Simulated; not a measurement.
# Al6Ni5Pd: a closer look at a trial structure, part 2 of 3

This session takes a relaxed cell of Al6Ni5Pd and sets out to get its elastic tensor and see how the gap depends on the level of theory.

DFT PBE, scalar-relativistic, plane waves, PAW. Earlier steps stand in the parts before.

## 3. The same geometry with r2SCAN

File input.yaml:

```yaml
crystal:
  lattice:
    - [2.9147267494, 0.0, 0.0]
    - [0.0, 2.9147267494, 0.0]
    - [0.0, 0.0, 17.6925712028]
  atoms:
    - { symbol: Al, position: [0.0, 0.0, 0.7569375097] }
    - { symbol: Al, position: [0.0, 0.0, 0.9191053182] }
    - { symbol: Al, position: [0.0, 0.0, 0.0808946818] }
    - { symbol: Al, position: [0.0, 0.0, 0.2430624903] }
    - { symbol: Al, position: [0.0, 0.0, 0.4051405807] }
    - { symbol: Al, position: [0.0, 0.0, 0.5948594193] }
    - { symbol: Ni, position: [0.5, 0.5, 0.8382985309] }
    - { symbol: Ni, position: [0.5, 0.5, 0.0] }
    - { symbol: Ni, position: [0.5, 0.5, 0.1617014691] }
    - { symbol: Ni, position: [0.5, 0.5, 0.324097389] }
    - { symbol: Ni, position: [0.5, 0.5, 0.675902611] }
    - { symbol: Pd, position: [0.5, 0.5, 0.5] }
basis:
  ecutwfc: 500
kpoints:
  mp_grid: { grid: [12, 12, 2] }
  band_path:
    path:
      - [[0.0, 0.0, 0.0], [0.0, 0.5, 0.0], [0.5, 0.5, 0.0], [0.0, 0.0, 0.0], [0.0, 0.0, 0.5], [0.0, 0.5, 0.5], [0.5, 0.5, 0.5], [0.0, 0.0, 0.5]]
      - [[0.0, 0.5, 0.0], [0.0, 0.5, 0.5]]
      - [[0.5, 0.5, 0.0], [0.5, 0.5, 0.5]]
    npoints: 10
hamiltonian:
  xc: r2scan
scf:
  occupations: { method: gaussian, width: 0.1 }
  n_extra_bands: 30
output:
  forces: true
  stress: true
  eigenvalues: true
  populations: true
  dos: { projected: true, de: 0.02, nscf_kmesh: { grid: [15, 15, 3] } }
  bader: false
  write_density: true
  write_potential: true
  elf: true
  volumetric_format: npy
```

Run with:

```
> dft run input.yaml --threads 4 --pin off --max-ram 8192MiB --backend cpu --events-out ev --progress --plain --runs-dir out
```

The log of the run:

```text
Warning: RAYON_NUM_THREADS=4 ignored (pool sized by the plan → 4); use --threads N
scf.n_extra_bands = 30 over 63 filled bands (N_el = 126.0): the run solves 93 bands
Engine: dft, x86_64-unknown-linux-gnu
Pseudopotentials: kind: paw
Pseudopotential: Al, paw, valence charge 3, recommended cutoff 500 eV (meta_gga), Al.paw
Pseudopotential: Ni, paw, valence charge 18, recommended cutoff 500 eV (meta_gga), Ni.paw
Pseudopotential: Pd, paw, valence charge 18, recommended cutoff 500 eV (meta_gga), Pd.paw
Functional definition: r2SCAN
  parameter k0 = 0.174
  parameter k1 = 0.065
  parameter a1 = 4.9479
  exchange = r2scan_x(k0 = k0, k1 = k1, a1 = a1)
  correlation = r2scan_c
Crystal: 12 atoms, lattice volume = 150.310 Å³
Basis set: ecut = 500 eV, 3833 PW (Γ), exchange–correlation on 96×96×540 points (64 copies of the dense FFT grid, shifted against one another)
Bands: 93, of which v1, the nominal top of the filled ones, is band 63 counted from 1 (62 counted from 0)
Symmetry: 16 space group operations
Space group: P4/mmm (ITA 123), of the structure as read, at distance tolerance 5.3e-5 Å
k-points: 56 of 288
Non-local potential: Al, projectors of the file, l = 0: 2, l = 1: 2, l = 2: 1
Non-local potential: Ni, projectors of the file, l = 0: 3, l = 1: 2, l = 2: 3, l = 3: 1
Non-local potential: Pd, projectors of the file, l = 0: 2, l = 1: 2, l = 2: 2, l = 3: 1
PAW form: soft (Blöchl's): semilocal exchange-correlation on the pseudo side does not see the compensation charge
PAW frozen core: Al, regenerated for the run's functional (the file was generated under x = pbe(κ = 0.804, μ = 0.2195149727645171), c = pbe(β = 0.06672455060314922))
PAW frozen core: Ni, regenerated for the run's functional (the file was generated under x = pbe(κ = 0.804, μ = 0.2195149727645171), c = pbe(β = 0.06672455060314922))
PAW frozen core: Pd, regenerated for the run's functional (the file was generated under x = pbe(κ = 0.804, μ = 0.2195149727645171), c = pbe(β = 0.06672455060314922))
PAW one-centre angular grid: Al, 302 points (default); XC on 160 Gauss nodes
PAW one-centre angular grid: Ni, 590 points (default); XC on 160 Gauss nodes
PAW one-centre angular grid: Pd, 590 points (default); XC on 160 Gauss nodes
Initial density: superposition of atomic densities (neutral atoms: chi_scale 0, normalization atom), corrected by the library's trained network
Initial wavefunctions: pseudopotential atomic-orbital guess
Functional: x = r2scan, c = r2scan; τ floored in thin density (d = 2e-4 eV/Å³)
SCF iter   1: F=—  HF=-39462.828484 eV  |F-HF|=—  |Δ(HF+E_count)|=         —  Δρ=2.85e-2  dr2=1.34e0  dr2_τ=2.97e-1  ethr=1.77e-3  ⟨swp⟩=5.2  Hψ=20624  notcnv=0  defer=661
preconditioner: auto → Kerker (q_TF=auto, 2.649 Å⁻¹)  [metal: Δε(μ)=0.005 eV  Ē_g=10.821 eV  σ=0.100 eV  W_gap=0.03  n_scr=50 (ndim 8)  ℏωp=26.7 eV  f_vac=0.000  D(μ)=5.16/eV (n_scr^D=42)]
SCF iter   2: F=—  HF=-39463.185055 eV  |F-HF|=—  |Δ(HF+E_count)|=   3.57e-1  Δρ=2.75e-2  dr2=7.48e-1  dr2_τ=7.48e-3  ethr=1.06e-3  ⟨swp⟩=2.9  Hψ=7964  notcnv=0  defer=1283
SCF iter   3: F=—  HF=-39463.086494 eV  |F-HF|=—  |Δ(HF+E_count)|=   9.86e-2  Δρ=8.83e-3  dr2=2.33e-1  dr2_τ=5.51e-4  ethr=5.94e-4  ⟨swp⟩=2.3  Hψ=5918  notcnv=0  defer=1283
SCF iter   4: F=—  HF=-39463.079276 eV  |F-HF|=—  |Δ(HF+E_count)|=   7.22e-3  Δρ=8.99e-3  dr2=1.13e-1  dr2_τ=3.84e-4  ethr=1.85e-4  ⟨swp⟩=2.0  Hψ=6294  notcnv=0  defer=1274
SCF iter   5: F=—  HF=-39463.069478 eV  |F-HF|=—  |Δ(HF+E_count)|=   9.80e-3  Δρ=1.82e-3  dr2=1.55e-2  dr2_τ=5.13e-5  ethr=8.99e-5  ⟨swp⟩=2.0  Hψ=5307  notcnv=0  defer=1274
SCF iter   6: F=—  HF=-39463.070380 eV  |F-HF|=—  |Δ(HF+E_count)|=   9.02e-4  Δρ=2.45e-3  dr2=2.00e-2  dr2_τ=5.97e-5  ethr=1.23e-5  ⟨swp⟩=1.6  Hψ=4467  notcnv=0  defer=1274
SCF iter   7: F=—  HF=-39463.069980 eV  |F-HF|=—  |Δ(HF+E_count)|=   4.00e-4  Δρ=2.05e-3  dr2=1.07e-2  dr2_τ=4.07e-5  ethr=1.23e-5  ⟨swp⟩=1.8  Hψ=4463  notcnv=0  defer=1274
SCF iter   8: F=—  HF=-39463.069356 eV  |F-HF|=—  |Δ(HF+E_count)|=   6.24e-4  Δρ=4.52e-4  dr2=5.94e-4  dr2_τ=2.05e-6  ethr=8.49e-6  ⟨swp⟩=1.1  Hψ=3961  notcnv=0  defer=1274
SCF iter   9: F=—  HF=-39463.069539 eV  |F-HF|=—  |Δ(HF+E_count)|=   1.83e-4  Δρ=2.45e-4  dr2=2.84e-4  dr2_τ=8.04e-7  ethr=4.71e-7  ⟨swp⟩=2.0  Hψ=7082  notcnv=0  defer=1274
SCF iter  10: F=—  HF=-39463.069526 eV  |F-HF|=—  |Δ(HF+E_count)|=   1.34e-5  Δρ=2.17e-4  dr2=1.22e-4  dr2_τ=5.13e-7  ethr=2.26e-7  ⟨swp⟩=1.0  Hψ=3931  notcnv=0  defer=1274
SCF iter  11: F=—  HF=-39463.069518 eV  |F-HF|=—  |Δ(HF+E_count)|=   7.22e-6  Δρ=4.25e-5  dr2=1.17e-5  dr2_τ=6.82e-8  ethr=9.71e-8  ⟨swp⟩=1.0  Hψ=3932  notcnv=0  defer=1274
SCF iter  12: F=—  HF=-39463.069591 eV  |F-HF|=—  |Δ(HF+E_count)|=   7.27e-5  Δρ=2.27e-5  dr2=2.25e-6  dr2_τ=5.85e-9  ethr=9.30e-9  ⟨swp⟩=1.3  Hψ=4081  notcnv=0  defer=1274
SCF iter  13: F=—  HF=-39463.069591 eV  |F-HF|=—  |Δ(HF+E_count)|=   1.00e-7  Δρ=1.86e-5  dr2=5.39e-7  dr2_τ=6.80e-9  ethr=1.79e-9  ⟨swp⟩=1.6  Hψ=4657  notcnv=0  defer=1274
SCF iter  14: F=—  HF=-39463.069591 eV  |F-HF|=—  |Δ(HF+E_count)|=   1.76e-8  Δρ=1.39e-5  dr2=4.58e-7  dr2_τ=2.28e-9  ethr=4.28e-10  ⟨swp⟩=2.0  Hψ=5509  notcnv=0  defer=1274
SCF iter  15: F=—  HF=-39463.069591 eV  |F-HF|=—  |Δ(HF+E_count)|=   1.12e-8  Δρ=8.04e-6  dr2=1.92e-7  dr2_τ=5.91e-10  ethr=3.63e-10  ⟨swp⟩=1.0  Hψ=3931  notcnv=0  defer=1274
SCF iter  16: F=-39463.069591 eV  HF=-39463.069591 eV  |F-HF|=3.05e-8  |Δ(HF+E_count)|=   4.18e-9  Δρ=5.08e-6  dr2=3.46e-8  dr2_τ=2.97e-10  ethr=7.94e-11  ⟨swp⟩=16.3  Hψ=41464  notcnv=0
SCF 1 converged in 16 iterations: F = -39463.069591 eV  dr2 = 3.46e-8
NSCF: frozen V_eff on 93 k-points
NSCF: frozen V_eff on 72 k-points
SCF converged after 16 iterations
Free energy (F): -39463.069591 eV
Harris-Foulkes:  -39463.069591 eV  (|F-HF|=3.05e-8)
Internal energy: -39463.042539 eV  (E = F + TS)
E sigma→0 (E₀):  -39463.056065 eV
Entropy (-TS):   -0.027052 eV (-2.254 meV/atom)
Fermi energy:    13.939308 eV
--- Per-component energies (eV) ---
  E_band       = -2048.047535
  E_kinetic    = 2092.415600
  E_local      = -25122.250159  (includes V_loc(G=0)·N_el)
  E_nonlocal   = 3487.329789
  E_hartree    = 10825.037177
  E_xc         = -782.292755
  E_vxc        = -1019.406222  (∫ρ·V_xc dr)
  E_paw        = -14850.731385  (= ΣΔE_a)
  E_vpaw       = -3207.287767  (= ΣTr[D̂ρ^β])
  E_aug_tail   = 0.001274  (compensation charges beyond the density's cutoff)
  E_vtau       = 71.072724  (kinetic-family band-sum trace: ∫τ·v_τ [+ j·A + Jᵃ·Aᵃ] dr)
  E_ewald      = -15110.239002
  E_core_change = -2.313078  (= ΣΔE_core)
  E_smearing   = -0.027052  (= −TS)
  E_closure    = -0.000000  (closes the sum)
  Σ components = -39463.069591   (vs F -39463.069591, Δ=0.00e0)
--- Forces (eV/Å), atoms counted from 1 ---
  atom   1  Al     0.00000000     0.00000000    -0.00296140
  atom   2  Al     0.00000000     0.00000000     0.00370212
  atom   3  Al     0.00000000     0.00000000    -0.00370212
  atom   4  Al     0.00000000     0.00000000     0.00296140
  atom   5  Al     0.00000000     0.00000000    -0.02763737
  atom   6  Al     0.00000000     0.00000000     0.02763737
  atom   7  Ni     0.00000000     0.00000000     0.00441396
  atom   8  Ni     0.00000000     0.00000000     0.00000000
  atom   9  Ni     0.00000000     0.00000000    -0.00441396
  atom  10  Ni     0.00000000     0.00000000    -0.01222602
  atom  11  Ni     0.00000000     0.00000000     0.01222602
  atom  12  Pd     0.00000000     0.00000000     0.00000000
  max |Σ_I F_I| component: 3.47e-28 eV/Å
--- Stress (GPa, compression-positive) ---
       -4.893011       0.000000       0.000000
        0.000000      -4.893011       0.000000
        0.000000       0.000000      -4.852062
  P = ⅓ Tr σ = -4.8794 GPa (-48.794 kbar)
--- Band table (eV; the first three rows and the last of 56) ---
  k-point 0: bands = ["-92.9997", "-92.9925", "-92.9925", "-92.9904", "-92.9904", "-73.6836", "-51.9477", "-51.9301", "-51.9257", "-51.9229", "-51.9229", "-51.9229", "-51.9229", "-51.9201", "-51.9201", "-51.9167", "-51.9167", "-51.9166", "-51.9166", "-51.9092", "-51.9089", "-38.6246", "-38.5100", "-38.5100", "2.3654", "2.8257", "3.0171", "4.3466", "4.5470", "6.6983", "6.7691", "8.5821", "8.6923", "9.3209", "9.9460", "10.5505", "10.5818", "10.5818", "10.6296", "10.6737", "10.7641", "10.8979", "11.0253", "11.1333", "11.4908", "11.6582", "11.6582", "11.7856", "11.7856", "12.0002", "12.0002", "12.1598", "12.1598", "12.3238", "12.3238", "12.3394", "12.3542", "12.3764", "12.4038", "12.4252", "13.0454", "13.6888", "13.7144", "15.9422", "16.5285", "19.3924", "19.5747", "19.5747", "20.1706", "20.1706", "20.4504", "20.4504", "21.7218", "21.9822", "21.9822", "22.1829", "22.2566", "22.2632", "22.3091", "22.3091", "22.3278", "22.4530", "22.6600", "24.3459", "24.3731", "24.3731", "25.2307", "25.2502", "25.2502", "26.5839", "27.3069", "28.0744", "28.0744"]
  k-point 1: bands = ["-92.9997", "-92.9925", "-92.9925", "-92.9904", "-92.9904", "-73.6836", "-51.9477", "-51.9301", "-51.9257", "-51.9229", "-51.9229", "-51.9229", "-51.9229", "-51.9201", "-51.9201", "-51.9167", "-51.9167", "-51.9165", "-51.9165", "-51.9092", "-51.9089", "-38.6246", "-38.5100", "-38.5100", "2.4297", "2.5931", "3.4625", "3.6769", "5.4456", "5.5972", "7.8270", "8.0636", "8.6923", "9.2181", "10.1771", "10.4617", "10.5818", "10.5818", "10.6443", "10.6714", "10.7714", "10.8882", "11.0323", "11.1310", "11.4908", "11.6506", "11.6506", "11.8110", "11.8110", "11.9631", "11.9631", "12.1902", "12.1902", "12.3128", "12.3128", "12.3392", "12.3548", "12.3757", "12.4042", "12.4251", "13.0473", "13.4193", "14.5057", "14.7961", "17.7000", "18.6154", "19.6585", "19.6585", "19.8864", "19.8864", "20.9547", "20.9547", "21.2774", "21.2774", "21.7218", "22.1888", "22.2377", "22.3545", "22.4363", "22.6631", "23.0033", "23.1877", "23.1877", "23.5131", "23.5131", "23.6191", "25.5421", "26.3668", "26.3668", "26.3845", "26.4819", "26.4819", "27.5964"]
  k-point 2: bands = ["-92.9996", "-92.9924", "-92.9924", "-92.9903", "-92.9903", "-73.6830", "-51.9476", "-51.9300", "-51.9256", "-51.9244", "-51.9244", "-51.9228", "-51.9228", "-51.9216", "-51.9200", "-51.9181", "-51.9180", "-51.9166", "-51.9164", "-51.9090", "-51.9088", "-38.6237", "-38.5188", "-38.5093", "2.4974", "2.9544", "3.1490", "4.4647", "4.6735", "6.7694", "6.9039", "8.6538", "8.7574", "9.3478", "9.9900", "10.4745", "10.5989", "10.6203", "10.6419", "10.6796", "10.7761", "10.9000", "11.0439", "11.1538", "11.3983", "11.6217", "11.6690", "11.7232", "11.7960", "11.9321", "12.0076", "12.0875", "12.1653", "12.2686", "12.2845", "12.2987", "12.3272", "12.3326", "12.3560", "12.3784", "13.0650", "13.7502", "13.7640", "16.0813", "16.6287", "18.2995", "18.8195", "19.1462", "19.5876", "19.7503", "20.2693", "20.3391", "20.6252", "20.6465", "21.6003", "22.1396", "22.2507", "22.4783", "22.8165", "23.1495", "23.1622", "23.2040", "23.4100", "23.5532", "24.5894", "24.9638", "25.2988", "25.3712", "25.7693", "26.8854", "27.1628", "27.4563", "27.9670"]
  k-point 55: bands = ["-92.9972", "-92.9900", "-92.9900", "-92.9879", "-92.9879", "-73.6652", "-51.9439", "-51.9421", "-51.9421", "-51.9421", "-51.9421", "-51.9393", "-51.9393", "-51.9358", "-51.9358", "-51.9356", "-51.9356", "-51.9264", "-51.9222", "-51.9056", "-51.9054", "-38.6263", "-38.6263", "-38.5988", "7.2299", "8.3793", "8.3793", "8.5112", "8.7583", "8.9997", "9.3797", "9.6040", "9.7423", "9.7423", "9.8928", "9.9254", "9.9254", "10.0978", "10.0978", "10.5140", "10.5140", "10.5854", "10.7991", "10.7991", "11.2276", "11.5558", "11.7689", "11.7689", "12.1974", "12.1974", "12.4428", "12.5235", "12.7607", "12.8904", "12.8951", "12.9017", "12.9132", "12.9205", "13.3723", "13.3723", "13.7208", "13.7208", "15.3432", "15.3432", "15.3624", "15.4436", "15.5286", "15.7020", "15.7020", "15.7854", "15.9234", "16.3791", "16.5434", "16.5697", "16.6194", "17.0553", "17.1282", "18.0384", "18.7661", "19.2816", "19.2816", "19.3283", "19.3283", "19.8629", "21.4430", "22.4721", "22.5025", "22.5025", "22.5621", "22.7598", "22.7598", "22.8980", "24.9518"]
--- Löwdin populations: 12 sites ---
  site symbol       q [e]
     0     Al      3.2893
     1     Al      3.2999
     2     Al      3.2999
     3     Al      3.2893
     4     Al      3.3798
     5     Al      3.3798
     6     Ni     17.5196
     7     Ni     17.5168
     8     Ni     17.5196
     9     Ni     17.5232
    10     Ni     17.5232
    11     Pd     17.3776
  spilling = 0.008589 (of n_electrons = 126.000000)
```

It took 2 min on 4 threads of Intel Xeon at 2.50GHz (Skylake/Cascade Lake), shared host; peak memory 1.7 GiB.

By site:

```
atom  Löwdin electrons
 Al1              3.29
 Al2              3.30
 Al3              3.30
 Al4              3.29
 Al5              3.38
 Al6              3.38
 Ni7             17.52
 Ni8             17.52
 Ni9             17.52
Ni10             17.52
Ni11             17.52
Pd12             17.38
```

The Löwdin counts miss 1.08 of the 126 electrons, which the atomic orbitals do not span, so they are no charges.

From bands.tsv, the levels nearest the Fermi level at the path's corners, in eV from the Fermi level:

| point | band 59 | band 60 | band 61 | band 62 | band 63 | band 64 | band 65 | band 66 |
| --- | --- | --- | --- | --- | --- | --- | --- | --- |
| Γ | -1.53 | -1.51 | -0.89 | -0.25 | -0.23 | 2.00 | 2.59 | 5.45 |
| X | -1.66 | -1.52 | -1.19 | -0.83 | -0.81 | -0.71 | -0.70 | -0.65 |
| M | -1.03 | -1.02 | 0.40 | 0.40 | 0.74 | 0.74 | 1.43 | 1.49 |
| Γ | -1.53 | -1.51 | -0.89 | -0.25 | -0.23 | 2.00 | 2.59 | 5.45 |
| Z | -1.53 | -1.51 | -0.89 | -0.52 | 0.57 | 0.86 | 3.76 | 4.68 |
| R | -1.64 | -1.53 | -1.13 | -0.93 | -0.74 | -0.73 | -0.70 | -0.65 |
| A | -0.57 | -0.57 | -0.22 | -0.22 | 1.40 | 1.40 | 1.42 | 1.50 |
| Z | -1.53 | -1.51 | -0.89 | -0.52 | 0.57 | 0.86 | 3.76 | 4.68 |
| X | -1.66 | -1.52 | -1.19 | -0.83 | -0.81 | -0.71 | -0.70 | -0.65 |
| R | -1.64 | -1.53 | -1.13 | -0.93 | -0.74 | -0.73 | -0.70 | -0.65 |
| M | -1.03 | -1.02 | 0.40 | 0.40 | 0.74 | 0.74 | 1.43 | 1.49 |
| A | -0.57 | -0.57 | -0.22 | -0.22 | 1.40 | 1.40 | 1.42 | 1.50 |

States per cell in windows of 1 eV, from dos.tsv and pdos.tsv (zero at the Fermi level):

```
from  to  total  Al 3s  Al 3p  Ni 4s  Ni 3d  Pd 4d
  -8  -7   2.70   0.95   1.10   0.23   0.14   0.22
  -7  -6   3.57   1.00   1.26   0.17   0.43   0.65
  -6  -5   4.92   0.74   1.57   0.23   0.92   1.40
  -5  -4   7.32   0.46   2.04   0.29   2.15   2.28
  -4  -3  12.85   0.28   2.74   0.13   6.70   2.80
  -3  -2  20.67   0.06   1.53   0.26  17.12   1.35
  -2  -1  14.75   0.05   0.85   0.11  13.16   0.28
  -1   0   6.74   0.16   1.45   0.21   4.39   0.35
   0   1   3.52   0.23   1.41   0.09   1.37   0.15
   1   2   1.98   0.15   0.89   0.19   0.46   0.05
   2   3   4.35   0.86   0.95   0.90   0.78   0.08
   3   4   4.69   1.26   1.45   0.49   0.66   0.09
   4   5   4.56   1.12   1.69   0.48   0.43   0.06
   5   6   4.92   0.80   2.26   0.49   0.34   0.05
```

A further 52 or so states lie below the table's range.

Density in a lattice plane of the grid's cell (edges 2.91 and 17.69 Å, at 0.500 of the third edge), which holds Ni and Pd.

Ten even steps from '0' (0.21 e/Å³) to '9' (51.03 e/Å³):
```
000000
000000
001610
000000
000000
000200
000100
000000
000000
001210
000000
000000
000100
000200
000000
000000
001610
000000
000000
001910
```
Columns run along the first of these edges and rows up along the second, over one cell in 6 and 20 even steps from the bottom left corner. Atoms in the plane (fractional): Ni at (0.50, 0.84), Ni at (0.50, 0.00), Ni at (0.50, 0.16), Ni at (0.50, 0.32), Ni at (0.50, 0.68), Pd at (0.50, 0.50).

ELF in the same plane.

Values, 12 rows by 6 columns:
```
0.51 0.48 0.39 0.32 0.39 0.48
0.34 0.18 0.36 0.65 0.36 0.18
0.51 0.48 0.37 0.30 0.37 0.48
0.36 0.18 0.34 0.60 0.34 0.18
0.49 0.45 0.32 0.25 0.32 0.45
0.22 0.30 0.53 0.28 0.53 0.30
0.49 0.45 0.32 0.25 0.32 0.45
0.36 0.18 0.34 0.60 0.34 0.18
0.51 0.48 0.37 0.30 0.37 0.48
0.34 0.18 0.36 0.65 0.36 0.18
0.51 0.48 0.39 0.32 0.39 0.48
0.34 0.17 0.36 0.68 0.36 0.17
```
Columns run along the first of these edges and rows up along the second, over one cell in 6 and 12 even steps from the bottom left corner. Atoms in the plane (fractional): Ni at (0.50, 0.84), Ni at (0.50, 0.00), Ni at (0.50, 0.16), Ni at (0.50, 0.32), Ni at (0.50, 0.68), Pd at (0.50, 0.50).

Both are smooth fields of the valence electrons: close to the nuclei they are not physical.

Maxima of ELF outside the ion cores: 0.55 beside Al, off the lines to its neighbours, 1.1 Å from Al; 0.53 on the Al–Al line, 1.4 Å from Al; 0.52 in the shell around Al, 1.1 Å from Al.

[end of part 2 of 3]
